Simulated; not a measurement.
# SbN2H5: one molecule under many settings

Aim: run SbN2H5 under a spread of inputs, and see what each costs and gives.

Method: the settings change from run to run; program: unnamed code, Gaussian basis.

**1. The geometry**

The geometry comes from an earlier relaxation with PBE0-D4/def2-TZVP; it is a stationary point, not always the lowest conformer. Sb takes a core potential in def2 sets; no spin-orbit term is included.

SMILES `[NH2][SbH][NH2]`, 8 atoms, charge 0, spin multiplicity 1.

Atoms are counted from 1 here; the program's logs count them from 0.

Bond lengths: N1–Sb2 2.033 Å, N1–H4 1.011 Å, N1–H5 1.011 Å, Sb2–N3 2.021 Å, Sb2–H6 1.729 Å, N3–H7 1.011 Å, N3–H8 1.011 Å. Angles: Sb2–N1–H4 113.0°, Sb2–N1–H5 112.9°, H4–N1–H5 108.3°, N1–Sb2–N3 93.7°, N1–Sb2–H6 90.0°, N3–Sb2–H6 99.7°, Sb2–N3–H7 114.2°, Sb2–N3–H8 115.1°, H7–N3–H8 109.6°.

**2. B3LYP5/def2-TZVP**

Set apart from the defaults: unrestricted orbitals.

in.yaml

```yaml
crystal:
  periodic: [false, false, false]
  atoms:
    - {symbol: N, position_ang: [-1.039600, 0.487249, -0.947175]}
    - {symbol: Sb, position_ang: [-0.244935, 0.458155, 0.923932]}
    - {symbol: N, position_ang: [0.723628, -1.290616, 0.625258]}
    - {symbol: H, position_ang: [-2.040021, 0.339142, -0.954598]}
    - {symbol: H, position_ang: [-0.840961, 1.344319, -1.446043]}
    - {symbol: H, position_ang: [0.985518, 1.562866, 0.418947]}
    - {symbol: H, position_ang: [1.154993, -1.673066, 1.456222]}
    - {symbol: H, position_ang: [1.393578, -1.285250, -0.132344]}
basis:
  gaussian: {orbitals: def2-TZVP}
magnetization: {spin_polarized: true, initial_magnetization: 0}
hamiltonian: {xc: {name: B3LYP5}}
output: {forces: true}
```

On the command line:

```
dft run in.yaml --threads 2 --pin off --events-out ev --progress --plain --max-ram 4352MiB
```

What it wrote:

```text
Functional definition: B3LYP5
  name "B3LYP5"
  cite "Stephens, Devlin, Chabalowski & Frisch, J. Phys. Chem. 98, 11623 (1994) doi:10.1021/j100096a001"
  cite "Becke, Phys. Rev. A 38, 3098 (1988) doi:10.1103/PhysRevA.38.3098"
  cite "Lee, Yang & Parr, Phys. Rev. B 37, 785 (1988) doi:10.1103/PhysRevB.37.785"
  cite "Vosko, Wilk & Nusair, Can. J. Phys. 58, 1200 (1980) doi:10.1139/p80-159"
  parameter a0 = 0.2
  parameter ax = 0.72
  parameter ac = 0.81
  exchange = (1 - a0 - ax)*slater_x + ax*b88_x + a0*exact_x
  correlation = (1 - ac)*vwn5_c + ac*lyp_c
966 factors; their error is unknown
mean field evaluation 1: about -9582.7609 eV, gradient 6.5e1 eV
mean field evaluation 2: about -9511.7785 eV, gradient 1.3e2 eV
mean field evaluation 4: about -9598.3037 eV, gradient 7.3e0 eV
mean field evaluation 8: about -9598.4858 eV, gradient 2.3e-1 eV
mean field evaluation 16: about -9598.6125 eV, gradient 5.2e-4 eV
mean field -9598.61254798 eV, -352.7425049650 hartree, gradient 1.3e-5 eV, S^2 0.000000; 0 other end points of the search recorded, 0 dependent functions left out
the calculation of the forces begins
reference -9598.61278169 eV, -352.7425135538 hartree; 21, 21 occupied and 121, 121 virtual orbitals, 966 factors
Total energy: -9598.61278169 eV, -352.7425135538 hartree
Atom 0 at    -1.039600     0.487249    -0.947175 Å, force    -0.112443     0.017728    -0.263225 eV/Å
Atom 1 at    -0.244935     0.458155     0.923932 Å, force    -0.106517     0.231493     0.425971 eV/Å
Atom 2 at     0.723628    -1.290616     0.625258 Å, force     0.132765    -0.249889    -0.033742 eV/Å
Atom 3 at    -2.040021     0.339142    -0.954598 Å, force    -0.058893    -0.020051    -0.031932 eV/Å
Atom 4 at    -0.840961     1.344319    -1.446043 Å, force     0.000706     0.036246    -0.061053 eV/Å
Atom 5 at     0.985518     1.562866     0.418947 Å, force     0.072242     0.073797    -0.027987 eV/Å
Atom 6 at     1.154993    -1.673066     1.456222 Å, force     0.028730    -0.051840     0.041697 eV/Å
Atom 7 at     1.393578    -1.285250    -0.132344 Å, force     0.043410    -0.037483    -0.049730 eV/Å
Dipole moment:     0.013569     0.226489     0.121868 e Å
```

Run time: 4.4 s. Hardware: 2 threads of Arm Neoverse V1, shared host.

Largest force 0.496 eV/Å, dipole 1.24 D, ⟨S²⟩ 0.000.

**3. BLYP/def2-TZVPD**

This run has density fitting with def2-universal-jkfit.

in.yaml: that of step 2 with these lines changed.

```diff
@@ -12,5 +12,4 @@
 basis:
-  gaussian: {orbitals: def2-TZVP}
-magnetization: {spin_polarized: true, initial_magnetization: 0}
-hamiltonian: {xc: {name: B3LYP5}}
+  gaussian: {orbitals: def2-TZVPD, fitting: {mean_field: def2-universal-jkfit}}
+hamiltonian: {xc: {name: BLYP}}
 output: {forces: true}
```

Launched as before.

What it wrote:

```text
Functional definition: BLYP
  name "BLYP"
  cite "Becke, Phys. Rev. A 38, 3098 (1988) doi:10.1103/PhysRevA.38.3098"
  cite "Lee, Yang & Parr, Phys. Rev. B 37, 785 (1988) doi:10.1103/PhysRevB.37.785"
  parameter beta = 0.0042
  parameter a = 0.04918
  parameter b = 0.132
  parameter c = 0.2533
  parameter d = 0.349
  exchange = b88_x(beta = beta)
  correlation = lyp_c(a = a, b = b, c = c, d = d)
462 factors; integrals over basis functions are off by at most 6.9e-1 eV
mean field evaluation 1: about -9575.9287 eV, gradient 1.1e2 eV
mean field evaluation 2: about -9412.9653 eV, gradient 2.3e2 eV
mean field evaluation 4: about -9597.2104 eV, gradient 2.3e1 eV
mean field evaluation 8: about -9598.1807 eV, gradient 2.6e-1 eV
mean field evaluation 16: about -9598.1817 eV, gradient 1.1e-4 eV
mean field -9598.18167024 eV, -352.7266705002 hartree, gradient 2.0e-5 eV, S^2 0.000000; 0 other end points of the search recorded, 0 dependent functions left out
the calculation of the forces begins
reference -9598.18202966 eV, -352.7266837086 hartree; 21, 21 occupied and 154, 154 virtual orbitals, 462 factors
Total energy: -9598.18202966 eV, -352.7266837086 hartree
Atom 0 at    -1.039600     0.487249    -0.947175 Å, force     0.001423    -0.226536    -0.522710 eV/Å
Atom 1 at    -0.244935     0.458155     0.923932 Å, force    -0.316390     0.527113     1.049974 eV/Å
Atom 2 at     0.723628    -1.290616     0.625258 Å, force    -0.026300    -0.545215    -0.159992 eV/Å
Atom 3 at    -2.040021     0.339142    -0.954598 Å, force    -0.395779    -0.056370    -0.043283 eV/Å
Atom 4 at    -0.840961     1.344319    -1.446043 Å, force     0.050531     0.324247    -0.234198 eV/Å
Atom 5 at     0.985518     1.562866     0.418947 Å, force     0.212987     0.214380    -0.114932 eV/Å
Atom 6 at     1.154993    -1.673066     1.456222 Å, force     0.177129    -0.187116     0.313967 eV/Å
Atom 7 at     1.393578    -1.285250    -0.132344 Å, force     0.296398    -0.050502    -0.288828 eV/Å
Dipole moment:     0.001757     0.198774     0.114672 e Å
```

It took 2.5 s on 2 threads of Arm Neoverse V1, shared host.

Largest force 1.217 eV/Å, dipole 1.10 D.

**4. wPBEh/def2-TZVP**

This run has multiplicity 3.

in.yaml: that of step 3 with these lines changed.

```diff
@@ -12,4 +12,5 @@
 basis:
-  gaussian: {orbitals: def2-TZVPD, fitting: {mean_field: def2-universal-jkfit}}
-hamiltonian: {xc: {name: BLYP}}
+  gaussian: {orbitals: def2-TZVP}
+magnetization: {spin_polarized: true, initial_magnetization: 2}
+hamiltonian: {xc: {name: wPBEh}}
 output: {forces: true}
```

Same command.

What it wrote:

```text
Functional definition: wPBEh
  name "wPBEh"
  cite "Heyd, Scuseria & Ernzerhof, J. Chem. Phys. 118, 8207 (2003) doi:10.1063/1.1564060"
  cite "Krukau, Vydrov, Izmaylov & Scuseria, J. Chem. Phys. 125, 224106 (2006) doi:10.1063/1.2404663"
  cite "Heyd & Scuseria, J. Chem. Phys. 120, 7274 (2004) doi:10.1063/1.1668634"
  cite "Ernzerhof & Perdew, J. Chem. Phys. 109, 3313 (1998) doi:10.1063/1.476928"
  cite "Perdew, Burke & Ernzerhof, Phys. Rev. Lett. 77, 3865 (1996) doi:10.1103/PhysRevLett.77.3865"
  parent pbe
  parameter a = 0.25
  parameter omega = 0.11/bohr
  exchange = wpbe_x - a*pbe_x_sr(omega) + a*exact_x_sr(omega)
  correlation = pbe_c
971 factors; their error is unknown
77 factors; integrals over basis functions are off by at most 4.3e-7 eV
mean field evaluation 1: about -9577.2296 eV, gradient 6.3e1 eV
mean field evaluation 2: about -9498.8734 eV, gradient 1.3e2 eV
mean field evaluation 4: about -9591.2592 eV, gradient 1.9e1 eV
mean field evaluation 8: about -9593.0243 eV, gradient 5.1e-1 eV
mean field evaluation 16: about -9593.1896 eV, gradient 9.9e-3 eV
mean field evaluation 32: about -9593.1896 eV, gradient 2.4e-5 eV
mean field -9593.18960554 eV, -352.5432155060 hartree, gradient 9.5e-6 eV, S^2 2.007441; 6 other end points of the search recorded, 0 dependent functions left out
the calculation of the forces begins
reference -9593.18965256 eV, -352.5432172341 hartree; 22, 20 occupied and 120, 122 virtual orbitals, 971 factors
Total energy: -9593.18965256 eV, -352.5432172341 hartree
Atom 0 at    -1.039600     0.487249    -0.947175 Å, force    -0.466651    -0.365614    -1.642897 eV/Å
Atom 1 at    -0.244935     0.458155     0.923932 Å, force     1.580087     0.661516     2.294224 eV/Å
Atom 2 at     0.723628    -1.290616     0.625258 Å, force    -0.374848    -1.148187    -0.168348 eV/Å
Atom 3 at    -2.040021     0.339142    -0.954598 Å, force    -0.316143    -0.385653    -0.314002 eV/Å
Atom 4 at    -0.840961     1.344319    -1.446043 Å, force    -0.013046     0.523394    -0.173404 eV/Å
Atom 5 at     0.985518     1.562866     0.418947 Å, force    -0.293663     0.220808     0.079272 eV/Å
Atom 6 at     1.154993    -1.673066     1.456222 Å, force    -0.052478     0.309042    -0.053135 eV/Å
Atom 7 at     1.393578    -1.285250    -0.132344 Å, force    -0.063259     0.184694    -0.021710 eV/Å
Dipole moment:    -0.047511     0.077840    -0.225550 e Å
```

It took 11 s on 2 threads of Arm Neoverse V1, shared host; peak memory 0.39 GiB.

Largest force 2.863 eV/Å, dipole 1.17 D, ⟨S²⟩ 2.007.

**5. PBE-QIDH/def2-mTZVPP**

in.yaml: that of step 4 with these lines changed.

```diff
@@ -12,5 +12,4 @@
 basis:
-  gaussian: {orbitals: def2-TZVP}
-magnetization: {spin_polarized: true, initial_magnetization: 2}
-hamiltonian: {xc: {name: wPBEh}}
+  gaussian: {orbitals: def2-mTZVPP}
+hamiltonian: {xc: {name: PBE-QIDH}}
 output: {forces: true}
```

Launched as before.

What it wrote:

```text
Functional definition: PBE-QIDH
  name "PBE-QIDH"
  cite "Brémond, Sancho-García, Pérez-Jiménez & Adamo, J. Chem. Phys. 141, 031101 (2014) doi:10.1063/1.4890314"
  cite "Perdew, Burke & Ernzerhof, Phys. Rev. Lett. 77, 3865 (1996) doi:10.1103/PhysRevLett.77.3865"
  parameter a = 3^(-1/3)
  parameter c = 1/3
  exchange = (1 - a)*pbe_x + a*exact_x
  correlation = (1 - c)*pbe_c + c*(mp2_os + mp2_ss)
1085 factors; integrals over basis functions are off by at most 1.1e-3 eV
mean field evaluation 1: about -9577.4821 eV, gradient 5.3e1 eV
mean field evaluation 2: about -9577.5277 eV, gradient 5.3e1 eV
mean field evaluation 4: about -9582.8401 eV, gradient 2.8e0 eV
mean field evaluation 8: about -9582.8711 eV, gradient 1.8e-1 eV
mean field evaluation 16: about -9582.8713 eV, gradient 8.1e-5 eV
mean field -9582.87127295 eV, -352.1640237774 hartree, gradient 5.6e-6 eV, S^2 0.000000; 0 other end points of the search recorded, 0 dependent functions left out
6 core orbitals not correlated: weight in the atoms' cores, before any rotation towards them, 1.000 or more for the frozen orbitals, at most 0.000 for the correlated occupied ones
reference -9582.87128382 eV, -352.1640241768 hartree; 15, 15 occupied and 88, 88 virtual orbitals, 1085 factors
second order -17.17670826 eV of doubles, -0.00000000 eV of singles
the calculation of the forces begins
Total energy: -9588.59685323 eV, -352.3744349720 hartree
Atom 0 at    -1.039600     0.487249    -0.947175 Å, force    -0.099629    -0.009556    -0.161315 eV/Å
Atom 1 at    -0.244935     0.458155     0.923932 Å, force     0.174081     0.255469     0.029234 eV/Å
Atom 2 at     0.723628    -1.290616     0.625258 Å, force     0.103886    -0.165199    -0.053141 eV/Å
Atom 3 at    -2.040021     0.339142    -0.954598 Å, force     0.129636     0.075461     0.000590 eV/Å
Atom 4 at    -0.840961     1.344319    -1.446043 Å, force    -0.063362    -0.091537     0.084102 eV/Å
Atom 5 at     0.985518     1.562866     0.418947 Å, force    -0.166729    -0.155985     0.076343 eV/Å
Atom 6 at     1.154993    -1.673066     1.456222 Å, force    -0.025528     0.079978    -0.120860 eV/Å
Atom 7 at     1.393578    -1.285250    -0.132344 Å, force    -0.052355     0.011369     0.145046 eV/Å
Dipole moment:     0.046446     0.229469     0.087141 e Å
```

It took 6.5 s on 2 threads of Arm Neoverse V1, shared host.

Largest force 0.311 eV/Å, dipole 1.20 D.

**6. B3LYP5/def2-mTZVP**

This run has the search for lower states set to light.

in.yaml: that of step 5 with these lines changed.

```diff
@@ -12,4 +12,4 @@
 basis:
-  gaussian: {orbitals: def2-mTZVPP}
-hamiltonian: {xc: {name: PBE-QIDH}}
-output: {forces: true}
+  gaussian: {orbitals: def2-mTZVP}
+hamiltonian: {xc: {name: B3LYP5}}
+scf: {lower_state_search: light}
```

The command is unchanged.

What it wrote:

```text
Functional definition: B3LYP5
  name "B3LYP5"
  cite "Stephens, Devlin, Chabalowski & Frisch, J. Phys. Chem. 98, 11623 (1994) doi:10.1021/j100096a001"
  cite "Becke, Phys. Rev. A 38, 3098 (1988) doi:10.1103/PhysRevA.38.3098"
  cite "Lee, Yang & Parr, Phys. Rev. B 37, 785 (1988) doi:10.1103/PhysRevB.37.785"
  cite "Vosko, Wilk & Nusair, Can. J. Phys. 58, 1200 (1980) doi:10.1139/p80-159"
  parameter a0 = 0.2
  parameter ax = 0.72
  parameter ac = 0.81
  exchange = (1 - a0 - ax)*slater_x + ax*b88_x + a0*exact_x
  correlation = (1 - ac)*vwn5_c + ac*lyp_c
893 factors; their error is unknown
mean field evaluation 1: about -9581.9506 eV, gradient 9.1e1 eV
mean field evaluation 2: about -9507.3319 eV, gradient 1.7e2 eV
mean field evaluation 4: about -9597.6071 eV, gradient 8.1e0 eV
mean field evaluation 8: about -9597.7943 eV, gradient 1.7e-1 eV
mean field evaluation 16: about -9597.9157 eV, gradient 2.1e-4 eV
mean field -9597.91565890 eV, -352.7168947637 hartree, gradient 2.1e-5 eV, S^2 0.000000; 0 other end points of the search recorded, 0 dependent functions left out
reference -9597.91589132 eV, -352.7169033049 hartree; 21, 21 occupied and 68, 68 virtual orbitals, 893 factors
Total energy: -9597.91589132 eV, -352.7169033049 hartree
```

Wall time 1.2 s (2 threads of Arm Neoverse V1, shared host).

**7. BHLYP/def2-mTZVP**

Options: charge +1, multiplicity 2, D3(BJ) with three-body dispersion.

in.yaml: that of step 6 with these lines changed.

```diff
@@ -13,3 +13,5 @@
   gaussian: {orbitals: def2-mTZVP}
-hamiltonian: {xc: {name: B3LYP5}}
-scf: {lower_state_search: light}
+total_charge: 1
+magnetization: {spin_polarized: true, initial_magnetization: 1}
+hamiltonian: {xc: {name: BHLYP}, dispersion: d3bjatm}
+output: {forces: true}
```

Launched as before.

What it wrote:

```text
Functional definition: BHLYP
  name "BHLYP"
  cite "Becke, J. Chem. Phys. 98, 1372 (1993) doi:10.1063/1.464304"
  cite "Becke, Phys. Rev. A 38, 3098 (1988) doi:10.1103/PhysRevA.38.3098"
  cite "Lee, Yang & Parr, Phys. Rev. B 37, 785 (1988) doi:10.1103/PhysRevB.37.785"
  parameter a = 0.5
  exchange = (1 - a)*b88_x + a*exact_x
  correlation = lyp_c
903 factors; integrals over basis functions are off by at most 1.1e-3 eV
mean field evaluation 1: about -9565.7644 eV, gradient 7.2e1 eV
mean field evaluation 2: about -9508.1352 eV, gradient 1.2e2 eV
mean field evaluation 4: about -9586.8160 eV, gradient 4.3e0 eV
mean field evaluation 8: about -9587.1375 eV, gradient 1.2e0 eV
mean field evaluation 16: about -9587.2894 eV, gradient 3.9e-2 eV
mean field evaluation 32: about -9587.2896 eV, gradient 6.4e-5 eV
mean field -9587.28961186 eV, -352.3263947375 hartree, gradient 3.6e-5 eV, S^2 0.779426; 4 other end points of the search recorded, 0 dependent functions left out
the calculation of the forces begins
reference -9587.28976779 eV, -352.3264004680 hartree; 21, 20 occupied and 68, 69 virtual orbitals, 903 factors
Total energy: -9587.51854705 eV, -352.3348079507 hartree
Atom 0 at    -1.039600     0.487249    -0.947175 Å, force    -0.809930     0.707193     0.250071 eV/Å
Atom 1 at    -0.244935     0.458155     0.923932 Å, force     1.728764    -0.298338    -0.019823 eV/Å
Atom 2 at     0.723628    -1.290616     0.625258 Å, force    -0.333090    -0.004940     0.452508 eV/Å
Atom 3 at    -2.040021     0.339142    -0.954598 Å, force    -0.090121    -0.549856    -0.672901 eV/Å
Atom 4 at    -0.840961     1.344319    -1.446043 Å, force    -0.061714     0.086570    -0.277563 eV/Å
Atom 5 at     0.985518     1.562866     0.418947 Å, force    -0.280271    -0.126823     0.224767 eV/Å
Atom 6 at     1.154993    -1.673066     1.456222 Å, force    -0.146667    -0.051879    -0.173942 eV/Å
Atom 7 at     1.393578    -1.285250    -0.132344 Å, force    -0.006970     0.238073     0.216884 eV/Å
Dipole moment:    -0.181473     0.296946    -0.328872 e Å
```

It took 5.5 s on 2 threads of Arm Neoverse V1, shared host.

Largest force 1.754 eV/Å, ⟨S²⟩ 0.779.

**8. B2GP-PLYP/def2-TZVPD**

Set apart from the defaults: multiplicity 3, a point charge of 1.00 e beside it.

in.yaml: that of step 7 with these lines changed.

```diff
@@ -12,6 +12,5 @@
 basis:
-  gaussian: {orbitals: def2-mTZVP}
-total_charge: 1
-magnetization: {spin_polarized: true, initial_magnetization: 1}
-hamiltonian: {xc: {name: BHLYP}, dispersion: d3bjatm}
+  gaussian: {orbitals: def2-TZVPD, point_charges: [{charge: 1.00, position_ang: [5.463, -0.154, -0.653]}]}
+magnetization: {spin_polarized: true, initial_magnetization: 2}
+hamiltonian: {xc: {name: B2GP-PLYP}}
 output: {forces: true}
```

Launched as before.

What it wrote:

```text
Functional definition: B2GP-PLYP
  name "B2GP-PLYP"
  cite "Karton, Tarnopolsky, Lamère, Schatz & Martin, J. Phys. Chem. A 112, 12868 (2008) doi:10.1021/jp801805p"
  cite "Becke, Phys. Rev. A 38, 3098 (1988) doi:10.1103/PhysRevA.38.3098"
  cite "Lee, Yang & Parr, Phys. Rev. B 37, 785 (1988) doi:10.1103/PhysRevB.37.785"
  parameter a = 0.65
  parameter c = 0.36
  exchange = (1 - a)*b88_x + a*exact_x
  correlation = (1 - c)*lyp_c + c*(mp2_os + mp2_ss)
1370 factors; integrals over basis functions are off by at most 1.1e-3 eV
mean field evaluation 1: about -9567.8720 eV, gradient 4.6e1 eV
mean field evaluation 2: about -9567.9001 eV, gradient 4.6e1 eV
mean field evaluation 4: about -9576.8182 eV, gradient 4.8e0 eV
mean field evaluation 8: about -9577.0672 eV, gradient 8.9e-1 eV
mean field evaluation 16: about -9577.2171 eV, gradient 5.0e-1 eV
mean field evaluation 32: about -9577.2627 eV, gradient 1.1e0 eV
mean field -9577.27762413 eV, -351.9584609749 hartree, gradient 2.8e-6 eV, S^2 2.020391; 6 other end points of the search recorded, 0 dependent functions left out
6 core orbitals not correlated: weight in the atoms' cores, before any rotation towards them, 1.000 or more for the frozen orbitals, at most 0.000 for the correlated occupied ones
reference -9577.27775426 eV, -351.9584657571 hartree; 16, 14 occupied and 153, 155 virtual orbitals, 1370 factors
second order -23.91795479 eV of doubles, -0.00000000 eV of singles
the calculation of the forces begins
Total energy: -9585.88821799 eV, -352.2748944626 hartree
Atom 0 at    -1.039600     0.487249    -0.947175 Å, force    -0.318625    -0.452015    -1.335606 eV/Å
Atom 1 at    -0.244935     0.458155     0.923932 Å, force     1.485657     0.933733     1.859821 eV/Å
Atom 2 at     0.723628    -1.290616     0.625258 Å, force    -0.140632    -1.116841    -0.133342 eV/Å
Atom 3 at    -2.040021     0.339142    -0.954598 Å, force    -0.289599    -0.359083    -0.340591 eV/Å
Atom 4 at    -0.840961     1.344319    -1.446043 Å, force    -0.073629     0.525180    -0.072445 eV/Å
Atom 5 at     0.985518     1.562866     0.418947 Å, force    -0.361031     0.147946     0.125824 eV/Å
Atom 6 at     1.154993    -1.673066     1.456222 Å, force    -0.098793     0.224405    -0.036050 eV/Å
Atom 7 at     1.393578    -1.285250    -0.132344 Å, force    -0.178236     0.076998    -0.100527 eV/Å
Dipole moment:    -0.373880     0.122436    -0.123163 e Å
```

It took 50 s on 2 threads of Arm Neoverse V1, shared host; peak memory 0.95 GiB.

Largest force 2.557 eV/Å, dipole 1.98 D, ⟨S²⟩ 2.020.

**9. All runs side by side**

```
               level  charge  multiplicity               geometry  functions  energy (eV)   time
    B3LYP5/def2-TZVP       0             1                relaxed        142    -9598.613  4.4 s
     BLYP/def2-TZVPD       0             1                relaxed        175    -9598.182  2.5 s
     wPBEh/def2-TZVP       0             3                relaxed        142    -9593.190   11 s
PBE-QIDH/def2-mTZVPP       0             1                relaxed        109    -9588.597  6.5 s
   B3LYP5/def2-mTZVP       0             1                relaxed         89    -9597.916  1.2 s
    BHLYP/def2-mTZVP       1             2                relaxed         89    -9587.519  5.5 s
B2GP-PLYP/def2-TZVPD       0             3  relaxed, point charge        175    -9585.888   50 s
```

**10. Results**

| quantity | value |
| --- | --- |
| runs | 7 |
| quickest | B3LYP5/def2-mTZVP, 1.2 s |
| slowest | B2GP-PLYP/def2-TZVPD, 50 s |
| spread of total energies, same state and geometry | 10.0 eV |
| dipole, same state and geometry | 1.10 to 1.24 D |

**Reading.** Run time spans a factor of 40, from B3LYP5/def2-mTZVP to B2GP-PLYP/def2-TZVPD. The totals spread over 10 eV; they can't be compared across methods or bases. At the PBE0-D4/def2-TZVP geometry and in the same state, other levels leave forces up to 1.22 eV/Å (BLYP/def2-TZVPD). The dipole changes by 12 % between the lowest and highest value.
